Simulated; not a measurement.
Program: an electronic-structure code.

The input (input.yaml):

```yaml
crystal:
  lattice:
    - [-10.754613, -6.604237, 0.0]
    - [10.754613, -6.604237, 0.0]
    - [0.0, 0.0, 9.961426]
  atoms:
    - { symbol: Tl, position: [0.25990489, 0.56672618, 0.01452205] }
    - { symbol: Tl, position: [0.78013292, 0.52333038, 0.95473744] }
    - { symbol: Tl, position: [0.04496203, 0.1806673, 0.54994871] }
    - { symbol: Tl, position: [0.96514472, 0.76542415, 0.48773624] }
    - { symbol: I, position: [0.31480408, 0.46697975, 0.35449911] }
    - { symbol: I, position: [0.67857698, 0.5776923, 0.65608898] }
    - { symbol: I, position: [0.93978696, 0.32831416, 0.91059919] }
    - { symbol: I, position: [0.02883131, 0.6977281, 0.16499358] }
    - { symbol: I, position: [0.18810881, 0.54155169, 0.52943913] }
    - { symbol: I, position: [0.77753891, 0.42547662, 0.50853753] }
    - { symbol: I, position: [0.10117165, 0.20187629, 0.06116798] }
    - { symbol: I, position: [0.94751668, 0.82377701, 0.97791093] }
    - { symbol: I, position: [0.0724398, 0.6452453, 0.74705829] }
    - { symbol: I, position: [0.90345196, 0.34541425, 0.31169624] }
    - { symbol: I, position: [0.68597323, 0.61472239, 0.2766651] }
    - { symbol: I, position: [0.30454535, 0.37186686, 0.76920316] }
    - { symbol: Tl, position: [0.75886447, 0.06298039, 0.01718785] }
    - { symbol: Tl, position: [0.24063585, 0.87641253, 0.91376014] }
    - { symbol: Tl, position: [0.53730902, 0.72659526, 0.52351524] }
    - { symbol: Tl, position: [0.45843933, 0.27162205, 0.44767511] }
    - { symbol: I, position: [0.77619075, 0.93827104, 0.31881262] }
    - { symbol: I, position: [0.23330884, 0.05674813, 0.59517622] }
    - { symbol: I, position: [0.482267, 0.76700693, 0.83941358] }
    - { symbol: I, position: [0.58933878, 0.22256258, 0.12687444] }
    - { symbol: I, position: [0.67425795, 0.06034767, 0.5506112] }
    - { symbol: I, position: [0.31286836, 0.90852605, 0.40690703] }
    - { symbol: I, position: [0.59396775, 0.69758491, 0.04942138] }
    - { symbol: I, position: [0.47352798, 0.34401541, 0.96286502] }
    - { symbol: I, position: [0.56831832, 0.11739854, 0.79700839] }
    - { symbol: I, position: [0.45268891, 0.8330013, 0.22440755] }
    - { symbol: I, position: [0.19657841, 0.07864465, 0.218723] }
    - { symbol: I, position: [0.87876353, 0.95283713, 0.77017694] }
basis:
  ecutwfc: 420.0
kpoints:
  mp_grid: { grid: [1, 1, 1] }
hamiltonian:
  xc: pbe
scf:
  occupations: { method: fermi_dirac, width: 0.05 }
  lower_state_search: "off"
  max_iter: 72
md:
  timestep: 3
  n_steps: 25
  ensemble: nvt_langevin
  temperature: 910.0
  initial_velocities: maxwell_boltzmann
  seed: 200461
  friction: 0.005
  pressure: 1.0
```

Launched with:

```bash
$ dft run input.yaml --threads 4 --pin off --max-ram 10240MiB --backend cpu --events-out ev --progress --plain --runs-dir out
```

Problem. What does the program answer?

Solution. The program refused the input.

```
Error: invalid value for `md.pressure`: only applies to ensemble: npt_langevin — drop it or switch ensemble
```

Time and hardware: the PBE dynamics run behind this (32 atoms in its input) lasted 0.03 s of wall time on 4 threads of AMD EPYC 9R14 (Zen 4). The host was shared, so the time is rough. The program was a development build.
